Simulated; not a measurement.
# Al2InN3: As on a In site

What does As on a In site do to the electrons of Al2InN3 (Cmc2_1 host)? The defect is relaxed in a supercell and its densities are compared with the perfect crystal's.

Program: an electronic-structure code. Level of theory: DFT PBE, scalar-relativistic, plane waves, PAW. These are calculated values, not measurements.

## 1. The starting structure

The structure is orthorhombic, space group Cmc2_1 (No. 36). Conventional cell: a = 9.760 Å, b = 5.611 Å, c = 5.199 Å, α = 90.00°, β = 90.00°, γ = 90.00°. Al (site symmetry 1) has 4 N at 1.89 to 1.90 Å in its first shell of neighbours. In (site symmetry m) has 4 N at 2.16 to 2.19 Å in its first shell of neighbours. Around N (site symmetry 1) lie 3 Al at 1.89 to 1.90 Å and 1 In at 2.16 Å. Around N (site symmetry m) lie 2 Al at 1.89 Å and 2 In at 2.17 to 2.19 Å.

As a file:

```cif
data_structure
_symmetry_space_group_name_H-M 'P 1'
_symmetry_Int_Tables_number 1
_cell_length_a 7.6629
_cell_length_b 7.6629
_cell_length_c 11.0312
_cell_angle_alpha 103.960
_cell_angle_beta 108.796
_cell_angle_gamma 100.887
_cell_volume 569.49
loop_
_atom_site_label
_atom_site_type_symbol
_atom_site_fract_x
_atom_site_fract_y
_atom_site_fract_z
_atom_site_occupancy
Al1 Al 0.75122 0.17591 0.58368 1
Al2 Al 0.50122 0.67591 0.83368 1
Al3 Al 0.25122 0.17591 0.08368 1
Al4 Al 0.00122 0.67591 0.33368 1
Al5 Al 0.15777 0.33247 0.83368 1
Al6 Al 0.40777 0.83247 0.58368 1
Al7 Al 0.65777 0.33247 0.33368 1
Al8 Al 0.90777 0.83247 0.08368 1
Al9 Al 0.86960 0.58247 0.79550 1
Al10 Al 0.11960 0.08246 0.54550 1
Al11 Al 0.36960 0.58247 0.29550 1
Al12 Al 0.61960 0.08246 0.04550 1
Al13 Al 0.21304 0.92591 0.79550 1
Al14 Al 0.46304 0.42591 0.54550 1
Al15 Al 0.71304 0.92591 0.29550 1
Al16 Al 0.96304 0.42591 0.04550 1
In1 In 0.83564 0.00681 0.84245 1
In2 In 0.08564 0.50681 0.59245 1
In3 In 0.33564 0.00681 0.34245 1
In4 In 0.58564 0.50681 0.09245 1
In5 In 0.53255 0.25681 0.78936 1
In6 In 0.03255 0.25681 0.28936 1
In7 In 0.78255 0.75681 0.53936 1
In8 In 0.28255 0.75681 0.03936 1
N1 N 0.34838 0.00738 0.98520 1
N2 N 0.84838 0.00738 0.48520 1
N3 N 0.59838 0.50738 0.73520 1
N4 N 0.09838 0.50738 0.23520 1
N5 N 0.97782 0.63682 0.98520 1
N6 N 0.22782 0.13682 0.73520 1
N7 N 0.47782 0.63682 0.48520 1
N8 N 0.72782 0.13682 0.23520 1
N9 N 0.95452 0.38682 0.71190 1
N10 N 0.70452 0.88682 0.96190 1
N11 N 0.45452 0.38682 0.21190 1
N12 N 0.20452 0.88682 0.46190 1
N13 N 0.07508 0.25738 0.96190 1
N14 N 0.32508 0.75738 0.71190 1
N15 N 0.57508 0.25738 0.46190 1
N16 N 0.82508 0.75738 0.21190 1
N17 N 0.70264 0.29662 0.99926 1
N18 N 0.20264 0.29662 0.49926 1
N19 N 0.95264 0.79662 0.74926 1
N20 N 0.45264 0.79662 0.24926 1
N21 N 0.62574 0.04662 0.67236 1
N22 N 0.37574 0.54662 0.92236 1
N23 N 0.12574 0.04662 0.17236 1
N24 N 0.87574 0.54662 0.42236 1
```

The runs take a perfect supercell of 48 atoms; the defect goes to fractional position (0.836, 0.007, 0.842).

## 2. The perfect supercell

input.yaml reads:

```yaml
crystal:
  lattice:
    - [4.880019, 2.805515, 5.199462]
    - [4.880019, -2.805515, -5.199462]
    - [-4.880019, 8.416545, -5.199462]
  atoms:
    - { symbol: Al, position: [0.751217, 0.175908, 0.583683] }
    - { symbol: Al, position: [0.501217, 0.675908, 0.833683] }
    - { symbol: Al, position: [0.251217, 0.175908, 0.083683] }
    - { symbol: Al, position: [0.001217, 0.675908, 0.333683] }
    - { symbol: Al, position: [0.157774, 0.332465, 0.833683] }
    - { symbol: Al, position: [0.407774, 0.832465, 0.583683] }
    - { symbol: Al, position: [0.657774, 0.332465, 0.333683] }
    - { symbol: Al, position: [0.907774, 0.832465, 0.083683] }
    - { symbol: Al, position: [0.869596, 0.582465, 0.795504] }
    - { symbol: Al, position: [0.119596, 0.082465, 0.545504] }
    - { symbol: Al, position: [0.369596, 0.582465, 0.295504] }
    - { symbol: Al, position: [0.619596, 0.082465, 0.045504] }
    - { symbol: Al, position: [0.213039, 0.925908, 0.795504] }
    - { symbol: Al, position: [0.463039, 0.425908, 0.545504] }
    - { symbol: Al, position: [0.713039, 0.925908, 0.295504] }
    - { symbol: Al, position: [0.963039, 0.425908, 0.045504] }
    - { symbol: In, position: [0.835638, 0.006808, 0.842446] }
    - { symbol: In, position: [0.085638, 0.506808, 0.592446] }
    - { symbol: In, position: [0.335638, 0.006808, 0.342446] }
    - { symbol: In, position: [0.585638, 0.506808, 0.092446] }
    - { symbol: In, position: [0.532553, 0.256808, 0.789362] }
    - { symbol: In, position: [0.032553, 0.256808, 0.289362] }
    - { symbol: In, position: [0.782553, 0.756808, 0.539362] }
    - { symbol: In, position: [0.282553, 0.756808, 0.039362] }
    - { symbol: "N", position: [0.348381, 0.007382, 0.9852] }
    - { symbol: "N", position: [0.848381, 0.007382, 0.4852] }
    - { symbol: "N", position: [0.598381, 0.507382, 0.7352] }
    - { symbol: "N", position: [0.098381, 0.507382, 0.2352] }
    - { symbol: "N", position: [0.977817, 0.636818, 0.9852] }
    - { symbol: "N", position: [0.227817, 0.136818, 0.7352] }
    - { symbol: "N", position: [0.477817, 0.636818, 0.4852] }
    - { symbol: "N", position: [0.727817, 0.136818, 0.2352] }
    - { symbol: "N", position: [0.954518, 0.386818, 0.711901] }
    - { symbol: "N", position: [0.704518, 0.886818, 0.961901] }
    - { symbol: "N", position: [0.454518, 0.386818, 0.211901] }
    - { symbol: "N", position: [0.204518, 0.886818, 0.461901] }
    - { symbol: "N", position: [0.075082, 0.257382, 0.961901] }
    - { symbol: "N", position: [0.325082, 0.757382, 0.711901] }
    - { symbol: "N", position: [0.575082, 0.257382, 0.461901] }
    - { symbol: "N", position: [0.825082, 0.757382, 0.211901] }
    - { symbol: "N", position: [0.702645, 0.296619, 0.999264] }
    - { symbol: "N", position: [0.202645, 0.296619, 0.499264] }
    - { symbol: "N", position: [0.952645, 0.796619, 0.749264] }
    - { symbol: "N", position: [0.452645, 0.796619, 0.249264] }
    - { symbol: "N", position: [0.625737, 0.046619, 0.672355] }
    - { symbol: "N", position: [0.375737, 0.546619, 0.922355] }
    - { symbol: "N", position: [0.125737, 0.046619, 0.172355] }
    - { symbol: "N", position: [0.875737, 0.546619, 0.422355] }
basis:
  ecutwfc: 420
  fft_grid_basis: typed
kpoints:
  mp_grid: { grid: [2, 2, 2] }
hamiltonian:
  xc: pbe
  pseudopotentials: { kind: paw }
scf:
  occupations: { method: gaussian, width: 0.05 }
output:
  forces: true
  stress: false
  eigenvalues: true
  bader: false
  write_density: true
  volumetric_format: npy
```

The run is started by

```console
$ dft run input.yaml --threads 4 --pin off --max-ram 10240MiB --backend cpu --events-out ev --progress --plain --runs-dir out
```

The program printed, shortened:

```text
Warning: the atoms were moved onto the symmetric positions of the space group found under crystal.symmetry.tolerance 1.0e-5 (fractional; no operation is sought that the atoms, as they stand in a round, miss by more than twice it, and no atom is moved by as much as it), and the run uses [...]
Warning: RAYON_NUM_THREADS=4 ignored (pool sized by the plan → 4); use --threads N
[...]
Pseudopotentials: kind: paw
Pseudopotential: Al, paw, valence charge 3, recommended cutoff 420 eV (normal), Al.paw
Pseudopotential: In, paw, valence charge 13, recommended cutoff 420 eV (normal), In.paw
Pseudopotential: N, paw, valence charge 5, recommended cutoff 420 eV (normal), N.paw
Functional definition: PBE
[...]
Crystal: 48 atoms, lattice volume = 569.485 Å³
[...]
SCF iter   1: F=—  HF=-62640.261084 eV  |F-HF|=—  |Δ(HF+E_count)|=         —  Δρ=1.66e-3  dr2=1.36e-2  ethr=1.77e-3  ⟨swp⟩=6.0  Hψ=4563  notcnv=0  defer=80
[...]
SCF iter   6: F=-62640.264689 eV  HF=-62640.264689 eV  |F-HF|=3.22e-9  |Δ(HF+E_count)|=   1.48e-7  Δρ=2.08e-6  dr2=2.56e-8  ethr=3.68e-11  ⟨swp⟩=9.3  Hψ=4045  notcnv=0
[...]
SCF converged after 6 iterations
Free energy (F): -62640.264689 eV
[...]
E sigma→0 (E₀):  -62640.264689 eV
Fermi energy:    9.367941 eV
[...]
--- Forces (eV/Å), atoms counted from 1 ---
  atom   1  Al    -0.00337848     0.00795583     0.00301428
  atom   2  Al    -0.00337848     0.00795583     0.00301428
  atom   3  Al    -0.00337848     0.00795583     0.00301428
  atom   4  Al    -0.00337848     0.00795583     0.00301428
  atom   5  Al     0.00337848     0.00795583     0.00301428
  atom   6  Al     0.00337848     0.00795583     0.00301428
  atom   7  Al     0.00337848     0.00795583     0.00301428
  atom   8  Al     0.00337848     0.00795583     0.00301428
[...]
--- Band table (eV; the first three rows and the last of 6) ---
[...]
```

Wall time 15 s (4 threads of Intel Xeon at 2.50GHz (Skylake/Cascade Lake), shared host); peak memory 2.5 GiB.

## 3. Relaxing the defect cell

Atoms within 3.2 Å of the site are nudged at random by about 0.03 Å, and the nearest get small starting moments, so that symmetry and spin can break.

input.yaml: that of step 2 with these lines changed.

```diff
@@ -8,3 +8,3 @@
     - { symbol: Al, position: [0.501217, 0.675908, 0.833683] }
-    - { symbol: Al, position: [0.251217, 0.175908, 0.083683] }
+    - { symbol: Al, position: [0.239381672, 0.1671344703, 0.0784769771] }
     - { symbol: Al, position: [0.001217, 0.675908, 0.333683] }
@@ -13,3 +13,3 @@
     - { symbol: Al, position: [0.657774, 0.332465, 0.333683] }
-    - { symbol: Al, position: [0.907774, 0.832465, 0.083683] }
+    - { symbol: Al, position: [0.9079868228, 0.8338674042, 0.0851773646] }
     - { symbol: Al, position: [0.869596, 0.582465, 0.795504] }
@@ -17,3 +17,3 @@
     - { symbol: Al, position: [0.369596, 0.582465, 0.295504] }
-    - { symbol: Al, position: [0.619596, 0.082465, 0.045504] }
+    - { symbol: Al, position: [0.6199987088, 0.0804325923, 0.0410269051] }
     - { symbol: Al, position: [0.213039, 0.925908, 0.795504] }
@@ -21,4 +21,4 @@
     - { symbol: Al, position: [0.713039, 0.925908, 0.295504] }
-    - { symbol: Al, position: [0.963039, 0.425908, 0.045504] }
-    - { symbol: In, position: [0.835638, 0.006808, 0.842446] }
+    - { symbol: Al, position: [0.9652314199, 0.4225262039, 0.0457990109] }
+    - { symbol: As, position: [0.8382873584, 0.0048424785, 0.8438771665], spin: 0.5 }
     - { symbol: In, position: [0.085638, 0.506808, 0.592446] }
@@ -39,6 +39,6 @@
     - { symbol: "N", position: [0.954518, 0.386818, 0.711901] }
-    - { symbol: "N", position: [0.704518, 0.886818, 0.961901] }
+    - { symbol: "N", position: [0.7034552765, 0.8796999789, 0.9573709224], spin: 0.5 }
     - { symbol: "N", position: [0.454518, 0.386818, 0.211901] }
     - { symbol: "N", position: [0.204518, 0.886818, 0.461901] }
-    - { symbol: "N", position: [0.075082, 0.257382, 0.961901] }
+    - { symbol: "N", position: [0.0748249567, 0.2540851766, 0.961263424], spin: 0.5 }
     - { symbol: "N", position: [0.325082, 0.757382, 0.711901] }
@@ -46,7 +46,7 @@
     - { symbol: "N", position: [0.825082, 0.757382, 0.211901] }
-    - { symbol: "N", position: [0.702645, 0.296619, 0.999264] }
+    - { symbol: "N", position: [0.7103976776, 0.3043388219, 1.0045682161] }
     - { symbol: "N", position: [0.202645, 0.296619, 0.499264] }
-    - { symbol: "N", position: [0.952645, 0.796619, 0.749264] }
+    - { symbol: "N", position: [0.9639269875, 0.8048580253, 0.7534210389], spin: 0.5 }
     - { symbol: "N", position: [0.452645, 0.796619, 0.249264] }
-    - { symbol: "N", position: [0.625737, 0.046619, 0.672355] }
+    - { symbol: "N", position: [0.6195212735, 0.043866362, 0.672485492], spin: 0.5 }
     - { symbol: "N", position: [0.375737, 0.546619, 0.922355] }
@@ -54,2 +54,4 @@
     - { symbol: "N", position: [0.875737, 0.546619, 0.422355] }
+magnetization:
+  spin_polarized: true
 basis:
@@ -67,5 +69,10 @@
   stress: false
-  eigenvalues: true
+  eigenvalues: false
   bader: false
-  write_density: true
+  write_density: false
   volumetric_format: npy
+  populations: true
+relax:
+  adjacent_minimum: "off"
+  max_steps: 30
+  f_tol: 0.05
```

The run is started by

```console
$ dft run input.yaml --threads 4 --pin off --max-ram 10240MiB --backend cpu --events-out ev --progress --plain --runs-dir out
```

The program printed:

```text
settings of this run that can trade accuracy for cost: output.eigenvalues: false. Do not mix this run's numbers with those of runs without the same settings; the input reference describes each key
Warning: RAYON_NUM_THREADS=4 ignored (pool sized by the plan → 4); use --threads N
Engine: dft, x86_64-unknown-linux-gnu
Pseudopotentials: kind: paw
Pseudopotential: Al, paw, valence charge 3, recommended cutoff 420 eV (normal), Al.paw
Pseudopotential: As, paw, valence charge 15, recommended cutoff 420 eV (normal), As.paw
Pseudopotential: In, paw, valence charge 13, recommended cutoff 420 eV (normal), In.paw
Pseudopotential: N, paw, valence charge 5, recommended cutoff 420 eV (normal), N.paw
Functional definition: PBE
  parameter kappa = 0.804
  parameter beta = 0.06672455060314922
  exchange = pbe_x(kappa = kappa, mu = beta*pi^2/3)
  correlation = pbe_c(beta = beta)
Crystal: 48 atoms, lattice volume = 569.485 Å³
Basis set: ecut = 420 eV, 11113 PW (Γ), exchange–correlation on 108×108×150 points (8 copies of the dense FFT grid, shifted against one another)
Bands: 187, of which v1, the nominal top of the filled ones, is band 137 counted from 1 (136 counted from 0)
Symmetry: 1 space group operations
Space group: P1 (ITA 1), of the structure as read, at distance tolerance 8.3e-5 Å
Magnetic group: BNS 1.1 (UNI 1), of the structure as read, at distance tolerance 8.3e-5 Å
k-points: 8
Non-local potential: Al, projectors of the file, l = 0: 2, l = 1: 2, l = 2: 1
Non-local potential: As, projectors of the file, l = 0: 2, l = 1: 2, l = 2: 3, l = 3: 1
Non-local potential: In, projectors of the file, l = 0: 2, l = 1: 2, l = 2: 2, l = 3: 2
Non-local potential: N, projectors of the file, l = 0: 2, l = 1: 2, l = 2: 1
PAW form: soft (Blöchl's): semilocal exchange-correlation on the pseudo side does not see the compensation charge
PAW one-centre angular grid: Al, 110 points (default); XC on 64 Gauss nodes
PAW one-centre angular grid: As, 590 points (default); XC on 64 Gauss nodes
PAW one-centre angular grid: In, 590 points (default); XC on 64 Gauss nodes
PAW one-centre angular grid: N, 110 points (default); XC on 64 Gauss nodes
Initial density: superposition of atomic densities (chi_scale 0.1, normalization cell, long waves kept (reshape's long-wave potential 0.32 eV rms))
Starting moments: Σ|m| = 2.5 μB on 5 of 48 sites
Initial wavefunctions: pseudopotential atomic-orbital guess
Functional: x = pbe(κ = 0.804, μ = 0.2195149727645171), c = pbe(β = 0.06672455060314922)
SCF iter   1: F=—  HF=-61923.453189 eV  |F-HF|=—  |Δ(HF+E_count)|=         —  Δρ=6.15e-2 (↑5.72e-2 ↓6.15e-2)  dr2=1.00e2  dr2_m=6.63e-1  M=0.111 μB ∫|m|=0.622 μB  β_m=0.30  ethr=3.10e-3  ⟨swp⟩=6.0  Hψ=13107  notcnv=0  defer=149
preconditioner: auto → Kerker (q_TF=auto, 2.415 Å⁻¹)  [metal: Δε(μ)=0.038 eV  Ē_g=14.960 eV  σ=0.050 eV  W_gap=0.38  n_scr=132 (ndim 8)  ℏωp=25.3 eV  f_vac=0.000  D(μ)=3.97/eV (n_scr^D=12)]
spin=Collinear: Kerker preconditioning applied to the charge; magnetization (m = ρ↑ − ρ↓) channel mixes plain (no charge-response kernel on spin).
SCF iter   2: F=—  HF=-61905.439637 eV  |F-HF|=—  |Δ(HF+E_count)|=    1.80e1  Δρ=3.59e-2 (↑3.37e-2 ↓3.59e-2)  dr2=3.64e1  dr2_m=3.60e-1  M=0.025 μB ∫|m|=0.491 μB  β_m=0.30  ethr=3.10e-3  ⟨swp⟩=2.0  Hψ=5496  notcnv=0  defer=690
preconditioner: auto → Resta (q_TF=auto, 2.415 Å⁻¹)  ε∞=4.0  [insulator: Δε(μ)=0.102 eV  Ē_g=14.665 eV  σ=0.050 eV  W_gap=0.85  n_scr=132 (ndim 8)  ℏωp=25.3 eV  f_vac=0.000  D(μ)=1.39/eV (n_scr^D=2)  ε∞_Penn≈4.0]
spin=Collinear: Resta preconditioning applied to the charge; magnetization (m = ρ↑ − ρ↓) channel mixes plain (no charge-response kernel on spin).
SCF iter   3: F=—  HF=-61896.493577 eV  |F-HF|=—  |Δ(HF+E_count)|=    8.95e0  Δρ=1.77e-2 (↑1.77e-2 ↓1.64e-2)  dr2=4.28e0  dr2_m=2.00e-1  M=0.000 μB ∫|m|=0.382 μB  β_m=0.30  ethr=3.10e-3  ⟨swp⟩=3.9  Hψ=6828  notcnv=0  defer=706
[... 116 lines left out ...]
    - { symbol: In, position: [0.33832903952012505, 0.005821298249475579, 0.3442732369979269] }
    - { symbol: In, position: [0.5856265411894878, 0.504331298340446, 0.09001570479718976] }
    - { symbol: In, position: [0.5349006860581478, 0.2519456189463882, 0.7869637308591034] }
    - { symbol: In, position: [0.03441610326851649, 0.25420480884602203, 0.28870323420298916] }
    - { symbol: In, position: [0.7799958301066966, 0.7612110302612638, 0.5413406570547081] }
    - { symbol: In, position: [0.28441644201601246, 0.7552531442893339, 0.03976275808851332] }
    - { symbol: N, position: [0.3511997891267927, 0.006147252867223008, 0.9860352954539869] }
    - { symbol: N, position: [0.849079129130131, 0.008685669826274223, 0.48505820742554684] }
    - { symbol: N, position: [0.5973004100743691, 0.5062642222718368, 0.7346875525992331] }
    - { symbol: N, position: [0.09797753588276584, 0.5053562103302129, 0.23531785233073127] }
    - { symbol: N, position: [0.9797536188612608, 0.6347652848037912, 0.9860409157987872] }
    - { symbol: N, position: [0.22825945764546396, 0.13725708888195035, 0.7346977287760461] }
    - { symbol: N, position: [0.47623319066354663, 0.6358200523421791, 0.48505331045843986] }
    - { symbol: N, position: [0.7298448994892677, 0.13717940758027156, 0.23526282706990703] }
    - { symbol: N, position: [0.9536769754929997, 0.3906654585658728, 0.7124689783465574] }
    - { symbol: N, position: [0.7061674984719077, 0.8809951457477012, 0.9628148253157212] }
    - { symbol: N, position: [0.45684037878930794, 0.3871847402419298, 0.211788604775398] }
    - { symbol: N, position: [0.20087904879969315, 0.8849477455642263, 0.460049027481502] }
    - { symbol: N, position: [0.08214544594038614, 0.25698231881114614, 0.9630823386493746] }
    - { symbol: N, position: [0.3216150177778494, 0.7586482194998407, 0.7124436928391159] }
    - { symbol: N, position: [0.5750104609298975, 0.259013716745599, 0.46006550862176454] }
    - { symbol: N, position: [0.824456003239749, 0.7548954886071653, 0.21173456881133496] }
    - { symbol: N, position: [0.703892643159258, 0.29361727492152306, 0.9975174125858982] }
    - { symbol: N, position: [0.20280004111142014, 0.29623175257795537, 0.49916780626949286] }
    - { symbol: N, position: [0.9455004551188755, 0.8135277275975932, 0.7591851675350627] }
    - { symbol: N, position: [0.4535015689078239, 0.7960223374690047, 0.2496523867106052] }
    - { symbol: N, position: [0.617510451170121, 0.04373005290242382, 0.6615178419188733] }
    - { symbol: N, position: [0.3756228513616364, 0.5459414690599981, 0.9215433491647333] }
    - { symbol: N, position: [0.12817124356463183, 0.04457409789319013, 0.17283624692940347] }
    - { symbol: N, position: [0.8753913290241677, 0.5501230608826444, 0.4256308170842189] }
--- Löwdin populations: 48 sites ---
  site symbol       q [e]    m [muB]
     0     Al      1.9429    -0.0000
     1     Al      1.9403     0.0000
     2     Al      1.9393     0.0000
     3     Al      1.9319    -0.0000
     4     Al      1.9404    -0.0000
     5     Al      1.9429    -0.0000
     6     Al      1.9319    -0.0000
     7     Al      1.9392     0.0000
     8     Al      1.9401     0.0000
     9     Al      1.9321    -0.0000
    10     Al      1.9307    -0.0000
    11     Al      1.9408    -0.0000
    12     Al      1.9400     0.0000
    13     Al      1.9321    -0.0000
    14     Al      1.9307    -0.0000
    15     Al      1.9407    -0.0000
    16     As     14.0604     0.0000
    17     In     12.0743     0.0000
    18     In     12.0549     0.0000
    19     In     12.0595     0.0000
    20     In     12.0720    -0.0000
    21     In     12.0646     0.0000
    22     In     12.0601     0.0000
    23     In     12.0605    -0.0000
    24      N      5.9892    -0.0000
    25      N      5.9847     0.0000
    26      N      5.9879    -0.0000
    27      N      5.9820    -0.0000
    28      N      5.9893    -0.0000
    29      N      5.9878    -0.0000
    30      N      5.9847     0.0000
    31      N      5.9820    -0.0000
    32      N      5.9793    -0.0000
    33      N      5.9436     0.0000
    34      N      5.9874     0.0000
    35      N      5.9908     0.0000
    36      N      5.9445     0.0000
    37      N      5.9794    -0.0000
    38      N      5.9908     0.0000
    39      N      5.9875     0.0000
    40      N      5.9323    -0.0000
    41      N      5.9370     0.0000
    42      N      5.8615    -0.0000
    43      N      5.9385    -0.0000
    44      N      5.9136     0.0000
    45      N      5.9428     0.0000
    46      N      5.9406    -0.0000
    47      N      5.9333    -0.0000
  spilling = 0.005135 (of n_electrons = 274.000000)
settings of this run that can trade accuracy for cost: output.eigenvalues: false. Do not mix this run's numbers with those of runs without the same settings; the input reference describes each key
```

Run time: 5.4 min. Hardware: 4 threads of Intel Xeon at 2.50GHz (Skylake/Cascade Lake), shared host; peak memory 3.1 GiB.

```csv
step,energy from step 1 (eV),largest force component (eV/Å)
1,0.000,1.842
2,-0.254,0.929
3,-0.350,0.327
4,-0.366,0.211
5,-0.371,0.160
6,-0.375,0.079
7,-0.376,0.019
```

(Part 1 of 3 ends here.)
